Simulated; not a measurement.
Program: an electronic-structure code.

input.yaml

```yaml
crystal:
  lattice:
    - [4.921296, 0.0, 0.0]
    - [-2.460648, 4.261968, 0.0]
    - [0.0, 0.0, 15.750454]
  atoms:
    - { symbol: Na, position: [-0.00925851, -0.15351197, 0.28185888] }
    - { symbol: Na, position: [-0.08721005, -0.06483455, -0.01560419] }
    - { symbol: Na, position: [0.12646408, 0.26298424, 0.61374222] }
    - { symbol: Al, position: [0.47036317, 0.90820382, 0.65542615] }
    - { symbol: Al, position: [0.57885368, 0.14779142, 0.14987873] }
    - { symbol: Al, position: [0.28523221, 0.69071345, 0.86259402] }
    - { symbol: Al, position: [0.61662093, 0.22856466, 0.37912228] }
    - { symbol: B, position: [0.63339148, 0.36538505, 0.89039967] }
    - { symbol: B, position: [0.27799818, 0.54629656, 0.40348271] }
    - { symbol: B, position: [0.24927982, 0.4655335, 0.11626379] }
    - { symbol: B, position: [0.84603356, 0.62347774, 0.6083764] }
    - { symbol: O, position: [0.91805772, 0.58215262, 0.89409465] }
    - { symbol: O, position: [0.61442878, 0.33130341, 0.64118039] }
    - { symbol: O, position: [1.16804039, 0.73819085, 0.57936261] }
    - { symbol: O, position: [0.30357954, 0.28343049, 0.39594282] }
    - { symbol: O, position: [-0.00536151, 0.51829171, 0.39985623] }
    - { symbol: O, position: [0.50050845, 0.05821179, 0.91313451] }
    - { symbol: O, position: [0.50576647, 0.42626427, 0.07962371] }
    - { symbol: O, position: [-0.0469656, 0.19097649, 0.12657504] }
    - { symbol: O, position: [0.31480627, 0.74346387, 0.13837589] }
    - { symbol: O, position: [0.75097519, 0.82340504, 0.60318777] }
    - { symbol: O, position: [0.42749411, 0.47729202, 0.90598939] }
    - { symbol: O, position: [0.54785031, 0.81783462, 0.40355423] }
    - { symbol: O, position: [0.65931199, 0.32314766, 0.25373744] }
    - { symbol: O, position: [0.37639489, 0.66312513, 0.74600978] }
total_charge: -1
basis:
  ecutwfc: 420.0
kpoints:
  mp_grid: { grid: [2, 2, 1] }
hamiltonian:
  xc: pbe
scf:
  occupations: { method: fermi_dirac, width: 0.05 }
  lower_state_search: "off"
  max_iter: 94
md:
  timestep: 1
  n_steps: 25
  ensemble: NVE
  temperature: 1920.0
  initial_velocities: zero
  seed: 148951
  nose_hoover: { tau: 100.0, chain_length: 1 }
```

Command:

```bash
$ dft run input.yaml --threads 1 --pin off --max-ram 3072MiB --backend cpu --events-out ev --progress --plain --runs-dir out
```

Problem. What happens when this is run?

Solution. The input was rejected before any iteration.

```
Error: YAML parse error: error: line 46 column 13: unknown variant `NVE`, expected one of nve, nve_milne, nvt_langevin, nvt_nose_hoover, npt_langevin
  --> <input>:46:13
   |
44 |   timestep: 1
45 |   n_steps: 25
46 |   ensemble: NVE
   |             ^ unknown variant `NVE`, expected one of nve, nve_milne, nvt_langevin, nvt_nose_hoover, npt_langevin
47 |   temperature: 1920.0
48 |   initial_velocities: zero
```

The PBE dynamics run behind this (25 atoms in its input) lasted 0.02 s of wall time on one thread of AMD EPYC 9R45 (Zen 5). The host was shared, and the program was a development build.
